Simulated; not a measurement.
# C₂H₄AlOSb: a spread of methods and bases, part 2 of 2

Gaussian basis; the settings change from run to run. Earlier steps stand in the parts before.

### Step 6. revPBE0/def2-SVP

This run has high accuracy.

in.yaml reads:

```yaml
crystal:
  periodic: [false, false, false]
  atoms:
    - {symbol: Al, position_ang: [-0.801740, 1.607905, -1.809961]}
    - {symbol: C, position_ang: [0.261601, 0.612360, -0.630436]}
    - {symbol: C, position_ang: [0.971097, -0.027393, 0.130987]}
    - {symbol: O, position_ang: [1.725461, -0.685921, 0.917150]}
    - {symbol: Sb, position_ang: [0.905671, -2.007721, 2.223558]}
    - {symbol: H, position_ang: [-0.133121, 2.644734, -2.804666]}
    - {symbol: H, position_ang: [-2.375025, 1.407038, -1.807892]}
    - {symbol: H, position_ang: [-0.144184, -2.676687, 1.049343]}
    - {symbol: H, position_ang: [-0.321260, -0.920515, 2.714815]}
basis:
  gaussian: {orbitals: def2-SVP}
hamiltonian: {xc: {name: revPBE0}}
accuracy: high
output: {forces: true}
```

Command:

```console
$ dft run in.yaml --threads 4 --pin off --events-out ev --progress --plain --max-ram 10444MiB
```

Output, shortened:

```text
Functional definition: revPBE0
  name "revPBE0"
  cite "Zhang & Yang, Phys. Rev. Lett. 80, 890 (1998) doi:10.1103/PhysRevLett.80.890"
  cite "Adamo & Barone, J. Chem. Phys. 110, 6158 (1999) doi:10.1063/1.478522"
  cite "Perdew, Burke & Ernzerhof, Phys. Rev. Lett. 77, 3865 (1996) doi:10.1103/PhysRevLett.77.3865"
[...]
2430 factors; integrals over basis functions are off by at most 5.1e-9 eV
[...]
mean field -17310.63999293 eV, -636.1542861669 hartree, gradient 6.5e-8 eV, S^2 0.000000; 0 other end points of the search recorded, 0 dependent functions left out
[...]
reference -17310.63999694 eV, -636.1542863144 hartree; 30, 30 occupied and 76, 76 virtual orbitals, 2430 factors
Total energy: -17310.63999694 eV, -636.1542863144 hartree
Atom 0 at    -0.801740     1.607905    -1.809961 Å, force    -0.101779     0.103705    -0.123377 eV/Å
Atom 1 at     0.261601     0.612360    -0.630436 Å, force    -0.574770     0.501105    -0.597519 eV/Å
Atom 2 at     0.971097    -0.027393     0.130987 Å, force     0.620404    -0.374729     0.470037 eV/Å
Atom 3 at     1.725461    -0.685921     0.917150 Å, force     0.382217     0.260322    -0.232174 eV/Å
Atom 4 at     0.905671    -2.007721     2.223558 Å, force    -0.067940    -0.573997     0.599584 eV/Å
Atom 5 at    -0.133121     2.644734    -2.804666 Å, force     0.019632     0.063614    -0.063825 eV/Å
Atom 6 at    -2.375025     1.407038    -1.807892 Å, force    -0.091634     0.000606    -0.011636 eV/Å
Atom 7 at    -0.144184    -2.676687     1.049343 Å, force    -0.085728    -0.060656    -0.087057 eV/Å
Atom 8 at    -0.321260    -0.920515     2.714815 Å, force    -0.100403     0.080031     0.045967 eV/Å
Dipole moment:    -0.002942    -0.685292     0.726342 e Å
```

Wall time 2.9 s (4 threads of Intel Xeon 6975P-C, shared host); peak memory 0.48 GiB.

Largest force 0.969 eV/Å, dipole 4.80 D.

### Step 7. revPBE0/def2-TZVPP

This run has atoms shaken by 0.08 Å, density fitting with def2-universal-jkfit, D3(BJ) with three-body dispersion.

in.yaml reads:

```yaml
crystal:
  periodic: [false, false, false]
  atoms:
    - {symbol: Al, position_ang: [-0.809875, 1.522822, -1.874344]}
    - {symbol: C, position_ang: [0.085536, 0.740006, -0.721825]}
    - {symbol: C, position_ang: [0.988033, 0.002343, 0.150850]}
    - {symbol: O, position_ang: [1.548279, -0.778417, 0.798988]}
    - {symbol: Sb, position_ang: [0.897714, -1.961907, 2.159483]}
    - {symbol: H, position_ang: [-0.141562, 2.653258, -2.877274]}
    - {symbol: H, position_ang: [-2.411790, 1.386036, -1.892734]}
    - {symbol: H, position_ang: [-0.316445, -2.643806, 1.141698]}
    - {symbol: H, position_ang: [-0.424588, -0.980063, 2.726515]}
basis:
  gaussian: {orbitals: def2-TZVPP, fitting: {mean_field: def2-universal-jkfit}}
hamiltonian: {xc: {name: revPBE0}, dispersion: d3bjatm}
```

Launched as before.

Output, shortened:

```text
Functional definition: revPBE0
  name "revPBE0"
  cite "Zhang & Yang, Phys. Rev. Lett. 80, 890 (1998) doi:10.1103/PhysRevLett.80.890"
  cite "Adamo & Barone, J. Chem. Phys. 110, 6158 (1999) doi:10.1063/1.478522"
  cite "Perdew, Burke & Ernzerhof, Phys. Rev. Lett. 77, 3865 (1996) doi:10.1103/PhysRevLett.77.3865"
[...]
645 factors; integrals over basis functions are off by at most 1.2e0 eV
[...]
mean field -17315.13910144 eV, -636.3196253551 hartree, gradient 4.8e-5 eV, S^2 0.000000; 0 other end points of the search recorded, 0 dependent functions left out
reference -17315.13915243 eV, -636.3196272288 hartree; 30, 30 occupied and 211, 211 virtual orbitals, 645 factors
Total energy: -17315.55985641 eV, -636.3350878152 hartree
```

It took 1.4 s on 4 threads of Intel Xeon 6975P-C, shared host; peak memory 0.39 GiB.

### Step 8. r2SCAN50/def2-mTZVP

Options: charge +1, multiplicity 2, density fitting with def2-universal-jkfit, D3(BJ) dispersion.

in.yaml reads:

```yaml
crystal:
  periodic: [false, false, false]
  atoms:
    - {symbol: Al, position_ang: [-0.801740, 1.607905, -1.809961]}
    - {symbol: C, position_ang: [0.261601, 0.612360, -0.630436]}
    - {symbol: C, position_ang: [0.971097, -0.027393, 0.130987]}
    - {symbol: O, position_ang: [1.725461, -0.685921, 0.917150]}
    - {symbol: Sb, position_ang: [0.905671, -2.007721, 2.223558]}
    - {symbol: H, position_ang: [-0.133121, 2.644734, -2.804666]}
    - {symbol: H, position_ang: [-2.375025, 1.407038, -1.807892]}
    - {symbol: H, position_ang: [-0.144184, -2.676687, 1.049343]}
    - {symbol: H, position_ang: [-0.321260, -0.920515, 2.714815]}
basis:
  gaussian: {orbitals: def2-mTZVP, fitting: {mean_field: def2-universal-jkfit}}
total_charge: 1
magnetization: {spin_polarized: true, initial_magnetization: 1}
hamiltonian: {xc: {name: r2SCAN50}, dispersion: d3bj}
output: {forces: true}
```

The command is unchanged.

Output, shortened:

```text
Warning: the engine holds no damping parameters fitted to this dispersion correction and functional, so the run takes those fitted to r2scan50 beside the three-body term, which d3bj leaves out (hamiltonian.dispersion, under Limitations)
Functional definition: r2SCAN50
  name "r2SCAN50"
  cite "Bursch, Neugebauer, Ehlert & Grimme, J. Chem. Phys. 156, 134105 (2022) doi:10.1063/5.0086040"
  cite "Furness, Kaplan, Ning, Perdew & Sun, J. Phys. Chem. Lett. 11, 8208 (2020) doi:10.1021/acs.jpclett.0c02405"
  cite "Furness, Kaplan, Ning, Perdew & Sun, J. Phys. Chem. Lett. 11, 9248 (2020) doi:10.1021/acs.jpclett.0c03077"
  parent r2scan
[...]
645 factors; integrals over basis functions are off by at most 8.7e-1 eV
[...]
mean field -17306.99178558 eV, -636.0202170196 hartree, gradient 8.6e-8 eV, S^2 0.757629; 2 other end points of the search recorded, 0 dependent functions left out
[...]
reference -17306.99179797 eV, -636.0202174752 hartree; 30, 29 occupied and 102, 103 virtual orbitals, 645 factors
Total energy: -17307.07237221 eV, -636.0231785239 hartree
Atom 0 at    -0.801740     1.607905    -1.809961 Å, force    -1.220476     1.129149    -1.342815 eV/Å
Atom 1 at     0.261601     0.612360    -0.630436 Å, force    -0.756390     0.712421    -0.836832 eV/Å
Atom 2 at     0.971097    -0.027393     0.130987 Å, force     4.003358    -3.404319     4.082617 eV/Å
Atom 3 at     1.725461    -0.685921     0.917150 Å, force    -2.234276     3.124437    -3.612748 eV/Å
Atom 4 at     0.905671    -2.007721     2.223558 Å, force    -0.696825    -1.189621     1.211245 eV/Å
Atom 5 at    -0.133121     2.644734    -2.804666 Å, force     0.183903    -0.302518     0.356337 eV/Å
Atom 6 at    -2.375025     1.407038    -1.807892 Å, force     0.380848    -0.215402     0.260269 eV/Å
Atom 7 at    -0.144184    -2.676687     1.049343 Å, force     0.160666     0.167716     0.025051 eV/Å
Atom 8 at    -0.321260    -0.920515     2.714815 Å, force     0.179192    -0.021862    -0.143123 eV/Å
Dipole moment:    -0.289813     0.378638    -0.431516 e Å
```

Wall time 12 s (4 threads of Intel Xeon 6975P-C, shared host); peak memory 0.43 GiB.

Largest force 6.655 eV/Å, ⟨S²⟩ 0.758.

### Step 9. HSE06/STO-3G

This run has a grid of angular degree 23, relativity set to none.

Edit in.yaml of step 8 so:

```diff
@@ -13,6 +13,4 @@
 basis:
-  gaussian: {orbitals: def2-mTZVP, fitting: {mean_field: def2-universal-jkfit}}
-total_charge: 1
-magnetization: {spin_polarized: true, initial_magnetization: 1}
-hamiltonian: {xc: {name: r2SCAN50}, dispersion: d3bj}
+  gaussian: {orbitals: STO-3G, final_grid: {core_spheres: 8, valence_spheres: 7, degree: 23}}
+hamiltonian: {xc: {name: HSE06}, pseudopotentials: {relativity: none}}
 output: {forces: true}
```

Same command.

Output, shortened:

```text
Functional definition: HSE06
  name "HSE06"
  cite "Heyd, Scuseria & Ernzerhof, J. Chem. Phys. 118, 8207 (2003) doi:10.1063/1.1564060"
  cite "Krukau, Vydrov, Izmaylov & Scuseria, J. Chem. Phys. 125, 224106 (2006) doi:10.1063/1.2404663"
  cite "Heyd & Scuseria, J. Chem. Phys. 120, 7274 (2004) doi:10.1063/1.1668634"
  cite "Ernzerhof & Perdew, J. Chem. Phys. 109, 3313 (1998) doi:10.1063/1.476928"
  cite "Perdew, Burke & Ernzerhof, Phys. Rev. Lett. 77, 3865 (1996) doi:10.1103/PhysRevLett.77.3865"
  parent pbe
[...]
  # The whole range is PBE's own exchange, as in plane waves. The composition of these papers is wPBEh.
[...]
638 factors; integrals over basis functions are off by at most 4.2e-5 eV
77 factors; integrals over basis functions are off by at most 2.4e-7 eV
[...]
Total energy: -180796.88250546 eV, -6644.1628835471 hartree
Atom 0 at    -0.801740     1.607905    -1.809961 Å, force    -0.477112     0.491031    -0.579406 eV/Å
Atom 1 at     0.261601     0.612360    -0.630436 Å, force    -0.296802     0.392815    -0.450459 eV/Å
Atom 2 at     0.971097    -0.027393     0.130987 Å, force    -3.019310     2.008432    -2.481017 eV/Å
Atom 3 at     1.725461    -0.685921     0.917150 Å, force     3.013905    -1.826510     2.290078 eV/Å
Atom 4 at     0.905671    -2.007721     2.223558 Å, force    -1.144251     0.122209    -0.254720 eV/Å
Atom 5 at    -0.133121     2.644734    -2.804666 Å, force    -0.666293    -1.131150     1.093544 eV/Å
Atom 6 at    -2.375025     1.407038    -1.807892 Å, force     1.710856     0.165099     0.055179 eV/Å
Atom 7 at    -0.144184    -2.676687     1.049343 Å, force     0.407133     0.205900     0.465895 eV/Å
Atom 8 at    -0.321260    -0.920515     2.714815 Å, force     0.471874    -0.427827    -0.139094 eV/Å
Dipole moment:    -0.251958    -0.263785     0.252474 e Å
```

Run time: 0.6 s. Hardware: 4 threads of Intel Xeon 6975P-C, shared host.

Largest force 4.394 eV/Å, dipole 2.13 D.

### Step 10. The runs in one table

```csv
level,charge,multiplicity,geometry,functions,energy (eV),time
PBE/x2c-TZVPPall,0,1,relaxed,251,-187131.333,2.1 s
B97/def2-mTZVPP,0,3,shaken,140,-17313.159,12 s
B3LYP/def2-mTZVPP,1,2,relaxed,140,-17314.073,9 s
HSE06/def2-TZVPP,-1,2,scaled,241,-17312.617,27 s
revPBE0/def2-SVP,0,1,relaxed,106,-17310.640,2.9 s
revPBE0/def2-TZVPP,0,1,shaken,241,-17315.560,1.4 s
r2SCAN50/def2-mTZVP,1,2,relaxed,132,-17307.072,12 s
HSE06/STO-3G,0,1,relaxed,55,-180796.883,0.6 s
```

### Step 11. What came out

What follows sums up all 2 parts.

| quantity | value |
| --- | --- |
| runs | 8 |
| quickest | HSE06/STO-3G, 0.6 s |
| slowest | HSE06/def2-TZVPP, 27 s |
| spread of total energies, same state and geometry | 169820.7 eV |
| dipole, same state and geometry | 2.13 to 4.80 D |

What this shows: Run time spans a factor of 44, from HSE06/STO-3G to HSE06/def2-TZVPP. The jobs differ in tasks and options as well as level. Total energies at one charge and spin differ by 169821 eV between levels, so only differences within one level mean anything. Some of these runs are scalar-relativistic and others not, which shifts the totals of all-electron atoms past neon by several eV an atom and more; core potentials, where a basis has them, take the core out of the total altogether. At the PBE0-D4/def2-TZVP geometry and in the same state, the sound runs without point charges leave forces up to 4.39 eV/Å (HSE06/STO-3G). At that geometry and state the dipole changes by 125 % between the lowest and highest value.
